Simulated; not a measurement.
## Molecular dynamics of H3S2O8, charge -1

Input:

```yaml
crystal:
  lattice:
    - [4.106155, -2.407486, 0.0]
    - [4.106155, 2.407486, 0.0]
    - [-3.136415, 0.0, 8.136241]
  atoms:
    - { symbol: H, position: [0.88214323, 0.43530452, 0.0935311] }
    - { symbol: H, position: [0.12420026, 0.89399739, 0.50733567] }
    - { symbol: H, position: [0.18090708, 0.56578693, 0.87486519] }
    - { symbol: S, position: [0.96900912, 0.07665903, 0.23665506] }
    - { symbol: S, position: [-0.00286331, 0.95852547, 0.73050289] }
    - { symbol: O, position: [0.29018155, 0.08827677, 0.32509095] }
    - { symbol: O, position: [0.92232257, 0.77772736, 0.13651294] }
    - { symbol: O, position: [0.68641421, 0.95731942, 0.65523241] }
    - { symbol: O, position: [0.04352294, 0.25702754, 0.79456539] }
    - { symbol: O, position: [0.7497626, 0.29186172, 0.35229972] }
    - { symbol: O, position: [0.86629485, 0.25191114, 0.08980074] }
    - { symbol: O, position: [0.19859609, 0.76469846, 0.60217936] }
    - { symbol: O, position: [0.20858727, 0.74327823, 0.86036205] }
total_charge: -1
basis:
  ecutwfc: 420.0
kpoints:
  mp_grid: { grid: [3, 3, 2] }
hamiltonian:
  xc: pbe
scf:
  occupations: { method: fermi_dirac, width: 0.05 }
  lower_state_search: "off"
  max_iter: 54
md:
  timestep: 3.0
  n_steps: 130
  ensemble: nvt_langevin
  temperature: 1950.0
  initial_velocities: maxwell_boltzmann
  seed: 250610
  friction: 0.02
```

Run as:

```bash
$ dft run input.yaml --threads 1 --pin off --max-ram 3072MiB --backend cpu --events-out ev --progress --plain --runs-dir out
```

It goes on from the last frame of an earlier run, with new velocities.

Output, in part (step lines):

```
md step     0: t =     0.00 fs  T =  1800.0 K  F+E_penalty+E_count = -6381.90147355 eV  E_kin = 3.024684 eV  (12 SCF iters)
md step     1: t =     3.00 fs  T =  1585.8 K  F+E_penalty+E_count = -6381.42754282 eV  E_kin = 2.664760 eV  (10 SCF iters)
md step     2: t =     6.00 fs  T =  1931.1 K  F+E_penalty+E_count = -6380.18249923 eV  E_kin = 3.244921 eV  (11 SCF iters)
md step     3: t =     9.00 fs  T =  1796.9 K  F+E_penalty+E_count = -6380.67937710 eV  E_kin = 3.019430 eV  (11 SCF iters)
md step     4: t =    12.00 fs  T =  5730.4 K  F+E_penalty+E_count = -6378.78594850 eV  E_kin = 9.629260 eV  (11 SCF iters)
md step     5: t =    15.00 fs  T = 19105.4 K  F+E_penalty+E_count = -6378.07816965 eV  E_kin = 32.104367 eV  (17 SCF iters)
md step     6: t =    18.00 fs  T = 17993.6 K  F+E_penalty+E_count = -6375.91733415 eV  E_kin = 30.236148 eV  (18 SCF iters)
md step     7: t =    21.00 fs  T = 16956.6 K  F+E_penalty+E_count = -6378.96053272 eV  E_kin = 28.493611 eV  (12 SCF iters)
[... lines left out ...]
md step    75: t =   225.00 fs  T = 76905357.1 K  F+E_penalty+E_count = -6159.86092946 eV  E_kin = 129230.222972 eV  (14 SCF iters)
md step    76: t =   228.00 fs  T = 78803517.8 K  F+E_penalty+E_count = -6002.06811517 eV  E_kin = 132419.854184 eV  (16 SCF iters)
md step    77: t =   231.00 fs  T = 89508370.0 K  F+E_penalty+E_count = -6079.71840335 eV  E_kin = 150408.073541 eV  (18 SCF iters)
```

The steps, from the saved trajectory:

```
time (fs)      T (K)  potential energy less start (eV)
      0.0       1800                             0.000
      6.0       1931                             1.719
     12.0       5730                             3.116
     18.0      17994                             5.984
     24.0      14925                             3.779
     30.0      14172                             5.582
     36.0      72660                             9.476
     42.0     221273                            36.102
     48.0     372409                            15.026
     54.0     259429                            22.012
     60.0     311707                            32.474
     66.0     481522                            23.482
     72.0     374616                            25.809
     78.0     324554                            21.139
     84.0     278127                            33.563
     90.0     321823                            19.725
     96.0     254720                            21.900
    102.0     690637                            59.474
    108.0    3782368                            43.656
    114.0    3107837                            30.610
    120.0    5372535                           236.470
    126.0   26730471                          1015.268
    132.0   77264974                            64.069
    138.0   62048691                            45.035
    144.0   50828722                            29.894
    150.0   52371738                           733.953
    156.0   74607691                            36.191
    162.0   59704511                            47.905
    168.0  175740797                           180.773
    174.0  186619880                           383.089
    180.0  173162295                            77.476
    186.0  173300011                           957.981
    192.0  219066428                           101.722
    198.0  175021880                           255.276
    204.0  139687166                            34.130
    210.0  116259902                           139.427
    216.0   99472596                           520.290
    222.0   85573562                            65.646
    228.0   78803518                           379.833
```

The calculation hadn't finished when its time ran out. The temperature shot up to 2.5e+08 K, far beyond the bath's, so the integration failed: the time step of 3 fs is too long for the fastest motions that this run met, and the later frames carry no physical meaning.

Mean squared displacements from the first frame to the last, about the centre of mass: H 1443642.37 Å², S 35376.66 Å², O 151666.82 Å².

Last frame:

```xyz
13
Lattice="4.1062 -2.4075 0.0000 4.1062 2.4075 0.0000 -3.1364 0.0000 8.1362" Properties=species:S:1:pos:R:3
H 475.994 1257.614 46.462
H -702.149 430.286 312.929
H -530.003 -1209.916 -19.339
S 85.810 -239.576 51.468
S -38.707 -7.553 -48.905
O -39.794 -44.347 -81.073
O 48.500 -368.013 -434.561
O -48.927 616.598 -76.369
O -286.526 196.614 325.576
O -5.774 124.523 -202.935
O -5.840 -12.777 141.591
O 100.111 -12.234 -17.034
O 222.906 -24.014 364.606
```

The run took 27 min on 1 thread of Arm Neoverse V1, on a shared host, peak memory 0.44 GiB.
